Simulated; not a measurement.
# Ta4O: an energy map of one atom, part 2 of 2

This session takes Ta4O and sets out to map the energy of atom 5 (O) over a plane.

DFT PBEsol, scalar-relativistic, plane waves, PAW. The steps go on from the part before.

### 6 Point p = -0.450, q = -0.225

input.yaml reads:

```yaml
crystal:
  lattice:
    - [3.2109380217, 0.0, 0.0]
    - [0.0, 3.2109380217, 0.0]
    - [0.0, 0.0, 7.3419834195]
  atoms:
    - { symbol: Ta, position: [0.0, 0.0, 0.5] }
    - { symbol: Ta, position: [0.5, 0.5, 0.7827831983] }
    - { symbol: Ta, position: [0.5, 0.5, 0.2172168017] }
    - { symbol: Ta, position: [0.0, 0.0, 0.0] }
    - { symbol: O, position: [0.3598540374, 0.4299270187, 0.5] }
basis:
  ecutwfc: 420
kpoints:
  mp_grid: { grid: [14, 14, 8] }
hamiltonian:
  xc: pbesol
scf:
  occupations: { method: gaussian, width: 0.15 }
output:
  forces: true
  stress: true
  eigenvalues: true
```

Command:

```bash
> dft run input.yaml --threads 2 --pin off --max-ram 5120MiB --backend cpu --events-out ev --progress --plain --runs-dir out
```

The log of the run:

```text
Warning: RAYON_NUM_THREADS=2 ignored (pool sized by the plan → 2); use --threads N
Engine: dft, x86_64-unknown-linux-gnu
Pseudopotentials: kind: paw
Pseudopotential: Ta, paw, valence charge 13, recommended cutoff 420 eV (normal), Ta.paw
Pseudopotential: O, paw, valence charge 6, recommended cutoff 420 eV (normal), O.paw
Functional definition: PBEsol
  exchange = pbesol_x
  correlation = pbesol_c
Crystal: 5 atoms, lattice volume = 75.697 Å³
Basis set: ecut = 420 eV, 1481 PW (Γ), exchange–correlation on 48×48×100 points (8 copies of the dense FFT grid, shifted against one another)
Bands: 35, of which v1, the nominal top of the filled ones, is band 29 counted from 1 (28 counted from 0)
Symmetry: 2 space group operations
Space group: Pm (ITA 6), of the structure as read, at distance tolerance 4.2e-5 Å
k-points: 500 of 1568 (time reversal used)
Non-local potential: Ta, projectors of the file, l = 0: 3, l = 1: 2, l = 2: 2, l = 3: 1
Non-local potential: O, projectors of the file, l = 0: 2, l = 1: 2, l = 2: 1
PAW form: soft (Blöchl's): semilocal exchange-correlation on the pseudo side does not see the compensation charge
PAW frozen core: Ta, regenerated for the run's functional, and the local potential with it (the file was generated under x = pbe(κ = 0.804, μ = 0.2195149727645171), c = pbe(β = 0.06672455060314922))
PAW frozen core: O, regenerated for the run's functional, and the local potential with it (the file was generated under x = pbe(κ = 0.804, μ = 0.2195149727645171), c = pbe(β = 0.06672455060314922))
PAW one-centre angular grid: Ta, 590 points (default); XC on 64 Gauss nodes
PAW one-centre angular grid: O, 110 points (default); XC on 64 Gauss nodes
Initial density: superposition of atomic densities (neutral atoms: chi_scale 0, normalization atom), corrected by the library's trained network
Initial wavefunctions: pseudopotential atomic-orbital guess
Functional: x = pbesol(κ = 0.804, μ = 0.12345679012345678), c = pbesol(β = 0.046)
SCF iter   1: F=—  HF=-39786.594557 eV  |F-HF|=—  |Δ(HF+E_count)|=         —  Δρ=1.79e-2  dr2=4.88e-1  ethr=1.77e-3  ⟨swp⟩=4.3  Hψ=69133  notcnv=0
preconditioner: auto → Kerker (q_TF=auto, 2.610 Å⁻¹)  [metal: Δε(μ)=0.003 eV  Ē_g=7.006 eV  σ=0.150 eV  W_gap=0.01  n_scr=26 (ndim 8)  ℏωp=21.8 eV  f_vac=0.000  D(μ)=2.86/eV (n_scr^D=26)]
SCF iter   2: F=—  HF=-39786.536085 eV  |F-HF|=—  |Δ(HF+E_count)|=   5.85e-2  Δρ=5.07e-3  dr2=3.83e-2  ethr=8.41e-4  ⟨swp⟩=2.0  Hψ=28662  notcnv=0  defer=147
SCF iter   3: F=—  HF=-39786.531025 eV  |F-HF|=—  |Δ(HF+E_count)|=   5.06e-3  Δρ=2.70e-3  dr2=1.14e-2  ethr=6.60e-5  ⟨swp⟩=1.0  Hψ=17125  notcnv=0  defer=147
SCF iter   4: F=—  HF=-39786.528521 eV  |F-HF|=—  |Δ(HF+E_count)|=   2.50e-3  Δρ=6.81e-4  dr2=5.86e-4  ethr=1.97e-5  ⟨swp⟩=2.0  Hψ=22436  notcnv=0  defer=147
SCF iter   5: F=—  HF=-39786.528410 eV  |F-HF|=—  |Δ(HF+E_count)|=   1.11e-4  Δρ=2.17e-4  dr2=2.33e-5  ethr=1.01e-6  ⟨swp⟩=2.0  Hψ=23345  notcnv=0  defer=147
SCF iter   6: F=—  HF=-39786.528388 eV  |F-HF|=—  |Δ(HF+E_count)|=   2.13e-5  Δρ=3.35e-5  dr2=9.45e-7  ethr=4.01e-8  ⟨swp⟩=2.2  Hψ=24000  notcnv=0  defer=156
SCF iter   7: F=-39786.528388 eV  HF=-39786.528388 eV  |F-HF|=5.44e-8  |Δ(HF+E_count)|=   1.23e-7  Δρ=8.29e-6  dr2=7.57e-8  ethr=1.72e-10  ⟨swp⟩=9.9  Hψ=79443  notcnv=0
SCF 1 converged in 7 iterations: F = -39786.528388 eV  dr2 = 7.57e-8
SCF converged after 7 iterations
Free energy (F): -39786.528388 eV
Harris-Foulkes:  -39786.528388 eV  (|F-HF|=5.44e-8)
Internal energy: -39786.495128 eV  (E = F + TS)
E sigma→0 (E₀):  -39786.511758 eV
Entropy (-TS):   -0.033260 eV (-6.652 meV/atom)
Fermi energy:    19.217920 eV
--- Per-component energies (eV) ---
  E_band       = -378.207622
  E_kinetic    = 1649.948453
  E_local      = -2484.664831  (includes V_loc(G=0)·N_el)
  E_nonlocal   = 120.870499
  E_hartree    = 873.238883
  E_xc         = -943.149807
  E_vxc        = -911.873773  (∫ρ·V_xc dr)
  E_paw        = -33244.627931  (= ΣΔE_a)
  E_vpaw       = -498.968460  (= ΣTr[D̂ρ^β])
  E_aug_tail   = 0.003099  (compensation charges beyond the density's cutoff)
  E_ewald      = -5759.003366
  E_core_change = 0.889874  (= ΣΔE_core)
  E_smearing   = -0.033260  (= −TS)
  E_closure    = 0.000000  (closes the sum)
  Σ components = -39786.528388   (vs F -39786.528388, Δ=0.00e0)
--- Forces (eV/Å), atoms counted from 1 ---
  atom   1  Ta    -4.01448520    -3.92673815     0.00000000
  atom   2  Ta    -0.41464614    -0.15334775    -0.12862234
  atom   3  Ta    -0.41464614    -0.15334775     0.12862234
  atom   4  Ta     0.35810831     0.16986804     0.00000000
  atom   5  O      4.48568212     4.06356197     0.00000000
  max |Σ_I F_I| component: 1.30e-5 eV/Å
--- Stress (GPa, compression-positive) ---
       13.058682      12.092666       0.000000
       12.092666      17.452632       0.000000
        0.000000       0.000000      -2.350834
  P = ⅓ Tr σ = 9.3868 GPa (93.868 kbar)
--- Band table (eV; the first three rows and the last of 500) ---
  k-point 0: bands = ["-49.1784", "-48.2046", "-48.1820", "-47.5743", "-16.1654", "-15.7726", "-15.5679", "-15.0238", "-14.9429", "-14.7802", "-14.7558", "-14.5991", "-14.5712", "-14.0998", "-13.8430", "-13.8357", "-2.8378", "10.8115", "10.8184", "11.4988", "11.9301", "15.0098", "15.0846", "15.5148", "17.6767", "18.2348", "18.6596", "18.9620", "19.2296", "20.2681", "20.3881", "20.4512", "20.5711", "20.7973", "21.4469"]
  k-point 1: bands = ["-49.1784", "-48.2047", "-48.1819", "-47.5743", "-16.1653", "-15.7725", "-15.5696", "-15.0296", "-14.9330", "-14.7817", "-14.7561", "-14.5972", "-14.5694", "-14.1044", "-13.8433", "-13.8359", "-2.8356", "10.6981", "10.8309", "11.5566", "12.0259", "14.7287", "15.2672", "15.5133", "17.5535", "18.4102", "18.7045", "18.9578", "19.2236", "20.1558", "20.3975", "20.4090", "20.7564", "20.9287", "21.4706"]
  k-point 2: bands = ["-49.1784", "-48.2050", "-48.1816", "-47.5743", "-16.1650", "-15.7721", "-15.5736", "-15.0399", "-14.9131", "-14.7852", "-14.7562", "-14.5928", "-14.5654", "-14.1156", "-13.8439", "-13.8365", "-2.8301", "10.5158", "10.8342", "11.6160", "12.3050", "14.3135", "15.4262", "15.5061", "17.3695", "18.7302", "18.7980", "18.9473", "19.2142", "20.0171", "20.3531", "20.4412", "21.0915", "21.2108", "21.4284"]
  k-point 499: bands = ["-49.1503", "-48.1654", "-48.1592", "-47.5685", "-16.5412", "-16.0706", "-15.4130", "-15.1911", "-15.1727", "-14.9024", "-14.8669", "-14.8133", "-14.7455", "-14.2714", "-13.9516", "-13.9493", "-2.4072", "10.6717", "11.4067", "11.7417", "15.4720", "15.7010", "15.9734", "16.0667", "17.2672", "17.4683", "17.7186", "19.0496", "19.5043", "19.5283", "20.9495", "22.1889", "22.8649", "23.1898", "23.9050"]
```

Wall time 43 s (2 threads of Intel Xeon Platinum 8375C at 2.90GHz (Ice Lake), shared host); peak memory 1.1 GiB.

### 7 Point p = -0.225, q = 0.000

Changes to input.yaml since step 6:

```diff
@@ -10,3 +10,3 @@
     - { symbol: Ta, position: [0.0, 0.0, 0.0] }
-    - { symbol: O, position: [0.3598540374, 0.4299270187, 0.5] }
+    - { symbol: O, position: [0.4299270187, 0.5, 0.5] }
 basis:
```

Command:

```bash
> dft run input.yaml --threads 2 --pin off --max-ram 5120MiB --backend cpu --events-out ev --progress --plain --runs-dir out
```

The log of the run:

```text
[... 33 lines left out ...]
SCF 1 converged in 8 iterations: F = -39787.369182 eV  dr2 = 6.85e-9
SCF converged after 8 iterations
Free energy (F): -39787.369182 eV
Harris-Foulkes:  -39787.369182 eV  (|F-HF|=5.14e-9)
Internal energy: -39787.344141 eV  (E = F + TS)
E sigma→0 (E₀):  -39787.356662 eV
Entropy (-TS):   -0.025041 eV (-5.008 meV/atom)
Fermi energy:    19.359553 eV
--- Per-component energies (eV) ---
  E_band       = -376.898569
  E_kinetic    = 1646.297827
  E_local      = -2445.671896  (includes V_loc(G=0)·N_el)
  E_nonlocal   = 119.170655
  E_hartree    = 856.097589
  E_xc         = -942.465572
  E_vxc        = -911.005054  (∫ρ·V_xc dr)
  E_paw        = -33243.680571  (= ΣΔE_a)
  E_vpaw       = -497.888653  (= ΣTr[D̂ρ^β])
  E_aug_tail   = 0.003117  (compensation charges beyond the density's cutoff)
  E_ewald      = -5777.985165
  E_core_change = 0.889874  (= ΣΔE_core)
  E_smearing   = -0.025041  (= −TS)
  E_closure    = 0.000000  (closes the sum)
  Σ components = -39787.369182   (vs F -39787.369182, Δ=0.00e0)
--- Forces (eV/Å), atoms counted from 1 ---
  atom   1  Ta    -0.84047567     0.00000000     0.00000000
  atom   2  Ta    -0.15764000     0.00000000    -0.03580175
  atom   3  Ta    -0.15764000     0.00000000     0.03580175
  atom   4  Ta     0.21673831     0.00000000     0.00000000
  atom   5  O      0.93902372     0.00000000     0.00000000
  max |Σ_I F_I| component: 6.36e-6 eV/Å
--- Stress (GPa, compression-positive) ---
        2.138906       0.000000       0.000000
        0.000000       2.984705       0.000000
        0.000000       0.000000      -0.573579
  P = ⅓ Tr σ = 1.5167 GPa (15.167 kbar)
--- Band table (eV; the first three rows and the last of 320) ---
  k-point 0: bands = ["-49.3404", "-48.2030", "-48.1830", "-47.4665", "-15.9597", "-15.9551", "-15.6466", "-15.0795", "-14.9592", "-14.7426", "-14.7405", "-14.5762", "-14.5723", "-14.0396", "-13.7467", "-13.7425", "-2.8979", "10.9584", "11.8146", "11.9727", "12.1340", "14.9869", "15.0793", "15.2762", "16.9201", "17.7139", "18.9088", "18.9932", "19.1570", "20.0466", "20.4773", "20.4853", "20.6646", "20.8544", "21.3837"]
  k-point 1: bands = ["-49.3404", "-48.2031", "-48.1829", "-47.4665", "-15.9596", "-15.9550", "-15.6482", "-15.0801", "-14.9539", "-14.7439", "-14.7420", "-14.5745", "-14.5707", "-14.0436", "-13.7469", "-13.7427", "-2.8950", "10.8324", "11.9129", "12.0416", "12.1344", "14.7362", "15.2235", "15.3389", "16.7298", "17.9310", "18.9021", "18.9821", "19.2245", "20.0340", "20.4028", "20.4104", "20.7940", "20.9458", "21.4923"]
  k-point 2: bands = ["-49.3404", "-48.2033", "-48.1827", "-47.4665", "-15.9594", "-15.9547", "-15.6520", "-15.0813", "-14.9413", "-14.7469", "-14.7456", "-14.5707", "-14.5669", "-14.0533", "-13.7473", "-13.7431", "-2.8879", "10.6132", "11.9440", "12.1354", "12.3630", "14.3372", "15.3456", "15.5036", "16.4059", "18.3194", "18.8852", "18.9678", "19.3434", "19.9815", "20.3085", "20.3847", "20.9693", "21.0774", "21.5148"]
  k-point 319: bands = ["-49.3145", "-48.1664", "-48.1602", "-47.4580", "-16.2776", "-16.2217", "-15.5042", "-15.1415", "-15.1331", "-14.9557", "-14.8843", "-14.7971", "-14.7909", "-14.1743", "-13.8639", "-13.8622", "-2.6099", "11.0412", "11.4130", "11.4605", "15.5292", "15.8852", "15.9932", "16.0158", "16.8895", "17.5564", "17.5708", "19.5508", "19.5554", "20.4798", "20.9751", "22.1152", "22.7347", "22.8608", "24.0042"]
```

It took 32 s on 2 threads of Intel Xeon Platinum 8375C at 2.90GHz (Ice Lake), shared host; peak memory 0.85 GiB.

### 8 At p = -0.225, q = -0.225

Changes to input.yaml since step 7:

```diff
@@ -10,3 +10,3 @@
     - { symbol: Ta, position: [0.0, 0.0, 0.0] }
-    - { symbol: O, position: [0.4299270187, 0.5, 0.5] }
+    - { symbol: O, position: [0.4299270187, 0.4299270187, 0.5] }
 basis:
```

Command:

```bash
> dft run input.yaml --threads 2 --pin off --max-ram 5120MiB --backend cpu --events-out ev --progress --plain --runs-dir out
```

The log of the run:

```text
Warning: RAYON_NUM_THREADS=2 ignored (pool sized by the plan → 2); use --threads N
Engine: dft, x86_64-unknown-linux-gnu
Pseudopotentials: kind: paw
Pseudopotential: Ta, paw, valence charge 13, recommended cutoff 420 eV (normal), Ta.paw
Pseudopotential: O, paw, valence charge 6, recommended cutoff 420 eV (normal), O.paw
Functional definition: PBEsol
  exchange = pbesol_x
  correlation = pbesol_c
Crystal: 5 atoms, lattice volume = 75.697 Å³
Basis set: ecut = 420 eV, 1481 PW (Γ), exchange–correlation on 48×48×100 points (8 copies of the dense FFT grid, shifted against one another)
Bands: 35, of which v1, the nominal top of the filled ones, is band 29 counted from 1 (28 counted from 0)
Symmetry: 4 space group operations
Space group: Amm2 (ITA 38), of the structure as read, at distance tolerance 4.2e-5 Å
k-points: 285 of 1568 (time reversal used)
Non-local potential: Ta, projectors of the file, l = 0: 3, l = 1: 2, l = 2: 2, l = 3: 1
Non-local potential: O, projectors of the file, l = 0: 2, l = 1: 2, l = 2: 1
PAW form: soft (Blöchl's): semilocal exchange-correlation on the pseudo side does not see the compensation charge
PAW frozen core: Ta, regenerated for the run's functional, and the local potential with it (the file was generated under x = pbe(κ = 0.804, μ = 0.2195149727645171), c = pbe(β = 0.06672455060314922))
PAW frozen core: O, regenerated for the run's functional, and the local potential with it (the file was generated under x = pbe(κ = 0.804, μ = 0.2195149727645171), c = pbe(β = 0.06672455060314922))
PAW one-centre angular grid: Ta, 590 points (default); XC on 64 Gauss nodes
PAW one-centre angular grid: O, 110 points (default); XC on 64 Gauss nodes
Initial density: superposition of atomic densities (neutral atoms: chi_scale 0, normalization atom), corrected by the library's trained network
Initial wavefunctions: pseudopotential atomic-orbital guess
Functional: x = pbesol(κ = 0.804, μ = 0.12345679012345678), c = pbesol(β = 0.046)
SCF iter   1: F=—  HF=-39787.270907 eV  |F-HF|=—  |Δ(HF+E_count)|=         —  Δρ=1.81e-2  dr2=5.71e-1  ethr=1.77e-3  ⟨swp⟩=4.3  Hψ=39055  notcnv=0
preconditioner: auto → Kerker (q_TF=auto, 2.610 Å⁻¹)  [metal: Δε(μ)=0.011 eV  Ē_g=6.994 eV  σ=0.150 eV  W_gap=0.04  n_scr=26 (ndim 8)  ℏωp=21.8 eV  f_vac=0.000  D(μ)=2.21/eV (n_scr^D=16)]
SCF iter   2: F=—  HF=-39787.207642 eV  |F-HF|=—  |Δ(HF+E_count)|=   6.33e-2  Δρ=4.92e-3  dr2=5.45e-2  ethr=9.84e-4  ⟨swp⟩=2.0  Hψ=16148  notcnv=0  defer=79
SCF iter   3: F=—  HF=-39787.201430 eV  |F-HF|=—  |Δ(HF+E_count)|=   6.21e-3  Δρ=2.64e-3  dr2=1.50e-2  ethr=9.40e-5  ⟨swp⟩=1.1  Hψ=9764  notcnv=0  defer=79
SCF iter   4: F=—  HF=-39787.198382 eV  |F-HF|=—  |Δ(HF+E_count)|=   3.05e-3  Δρ=7.57e-4  dr2=9.03e-4  ethr=2.59e-5  ⟨swp⟩=2.0  Hψ=12322  notcnv=0  defer=79
SCF iter   5: F=—  HF=-39787.198220 eV  |F-HF|=—  |Δ(HF+E_count)|=   1.62e-4  Δρ=2.41e-4  dr2=2.61e-5  ethr=1.56e-6  ⟨swp⟩=2.0  Hψ=13121  notcnv=0  defer=79
SCF iter   6: F=—  HF=-39787.198174 eV  |F-HF|=—  |Δ(HF+E_count)|=   4.59e-5  Δρ=4.08e-5  dr2=1.85e-6  ethr=4.50e-8  ⟨swp⟩=2.0  Hψ=13867  notcnv=0  defer=94
SCF iter   7: F=-39787.198174 eV  HF=-39787.198174 eV  |F-HF|=4.52e-8  |Δ(HF+E_count)|=   2.43e-7  Δρ=1.06e-5  dr2=8.61e-8  ethr=1.72e-10  ⟨swp⟩=8.4  Hψ=46376  notcnv=0
SCF 1 converged in 7 iterations: F = -39787.198174 eV  dr2 = 8.61e-8
SCF converged after 7 iterations
Free energy (F): -39787.198174 eV
Harris-Foulkes:  -39787.198174 eV  (|F-HF|=4.52e-8)
Internal energy: -39787.171801 eV  (E = F + TS)
E sigma→0 (E₀):  -39787.184988 eV
Entropy (-TS):   -0.026373 eV (-5.275 meV/atom)
Fermi energy:    19.312451 eV
--- Per-component energies (eV) ---
  E_band       = -377.161403
  E_kinetic    = 1647.200033
  E_local      = -2455.684350  (includes V_loc(G=0)·N_el)
  E_nonlocal   = 119.588457
  E_hartree    = 860.559640
  E_xc         = -942.652739
  E_vxc        = -911.244534  (∫ρ·V_xc dr)
  E_paw        = -33243.903259  (= ΣΔE_a)
  E_vpaw       = -498.145631  (= ΣTr[D̂ρ^β])
  E_aug_tail   = 0.003029  (compensation charges beyond the density's cutoff)
  E_ewald      = -5773.172487
  E_core_change = 0.889874  (= ΣΔE_core)
  E_smearing   = -0.026373  (= −TS)
  E_closure    = 0.000000  (closes the sum)
  Σ components = -39787.198174   (vs F -39787.198174, Δ=0.00e0)
--- Forces (eV/Å), atoms counted from 1 ---
  atom   1  Ta    -1.55746685    -1.55746685     0.00000000
  atom   2  Ta    -0.15494987    -0.15494987    -0.07923258
  atom   3  Ta    -0.15494987    -0.15494987     0.07923258
  atom   4  Ta     0.21235882     0.21235882     0.00000000
  atom   5  O      1.65499745     1.65499745     0.00000000
  max |Σ_I F_I| component: 1.03e-5 eV/Å
--- Stress (GPa, compression-positive) ---
        5.770523       5.872200       0.000000
        5.872200       5.770523       0.000000
        0.000000       0.000000      -1.337134
  P = ⅓ Tr σ = 3.4013 GPa (34.013 kbar)
--- Band table (eV; the first three rows and the last of 285) ---
  k-point 0: bands = ["-49.2890", "-48.2018", "-48.1810", "-47.5003", "-16.0000", "-15.8913", "-15.6222", "-15.0606", "-14.9531", "-14.7562", "-14.7403", "-14.5844", "-14.5679", "-14.0599", "-13.7757", "-13.7724", "-2.8767", "10.9241", "11.5644", "11.7767", "12.0687", "14.9933", "15.1203", "15.3793", "17.2382", "17.7007", "18.9540", "19.0143", "19.0399", "20.1476", "20.4525", "20.4726", "20.6129", "20.9490", "21.1941"]
  k-point 1: bands = ["-49.2890", "-48.2019", "-48.1809", "-47.5003", "-15.9999", "-15.8912", "-15.6238", "-15.0625", "-14.9465", "-14.7578", "-14.7414", "-14.5827", "-14.5661", "-14.0640", "-13.7759", "-13.7726", "-2.8739", "10.8030", "11.5653", "11.9097", "12.1019", "14.7398", "15.2923", "15.3979", "17.0090", "17.9664", "18.9485", "19.0035", "19.0994", "20.1218", "20.3783", "20.4185", "20.7748", "20.9865", "21.3484"]
  k-point 2: bands = ["-49.2890", "-48.2021", "-48.1807", "-47.5003", "-15.9996", "-15.8910", "-15.6276", "-15.0665", "-14.9314", "-14.7615", "-14.7436", "-14.5788", "-14.5621", "-14.0742", "-13.7764", "-13.7730", "-2.8673", "10.5922", "11.5674", "12.0147", "12.3498", "14.3343", "15.4489", "15.4794", "16.6996", "18.3714", "18.9342", "19.0024", "19.1911", "20.0756", "20.2335", "20.4410", "21.0321", "21.1130", "21.4781"]
  k-point 284: bands = ["-49.2626", "-48.1644", "-48.1582", "-47.4925", "-16.3120", "-16.1833", "-15.4767", "-15.1515", "-15.1500", "-14.9358", "-14.8745", "-14.8085", "-14.7703", "-14.2057", "-13.8909", "-13.8892", "-2.5718", "10.9529", "11.4122", "11.5607", "15.5114", "15.8320", "15.9897", "16.0164", "17.1302", "17.4632", "17.5517", "19.5365", "19.5399", "19.7729", "21.3758", "21.9447", "22.8651", "22.9738", "23.9744"]
```

Run time: 27 s. Hardware: 2 threads of Intel Xeon Platinum 8375C at 2.90GHz (Ice Lake), shared host; peak memory 0.8 GiB.

### 9 The scan collected

Energy above the undisturbed cell in eV/cell; points alike by symmetry are filled in, and a dash was not computed:

```csv
p \ q,-0.450,-0.225,0.000,0.225,0.450
-0.450,2.534,0.930,0.498,0.930,2.534
-0.225,0.930,0.260,0.089,0.260,0.930
0.000,0.498,0.089,0.000,0.089,0.498
0.225,0.930,0.260,0.089,0.260,0.930
0.450,2.534,0.930,0.498,0.930,2.534
```

Pressure in GPa:

```
 p \ q  -0.450  -0.225  0.000  0.225  0.450
-0.450    19.9     9.4    6.0    9.4   19.9
-0.225     9.4     3.4    1.5    3.4    9.4
 0.000     6.0     1.5    0.1    1.5    6.0
 0.225     9.4     3.4    1.5    3.4    9.4
 0.450    19.9     9.4    6.0    9.4   19.9
```

### 10 Outcome

What follows sums up all 2 parts.

| quantity | value |
| --- | --- |
| highest point | 2.534 eV/cell at (p, q) = (-0.450, -0.450) |
| lowest point away from the origin | 0.089 eV/cell at (-0.225, 0.000) |

**Reading.** The undisturbed cell is the lowest computed point. Spin-orbit coupling is left out for Ta. Where forces pass 15 eV/Å atoms stand far too close, the PAW spheres overlap strongly and those numbers are rough.
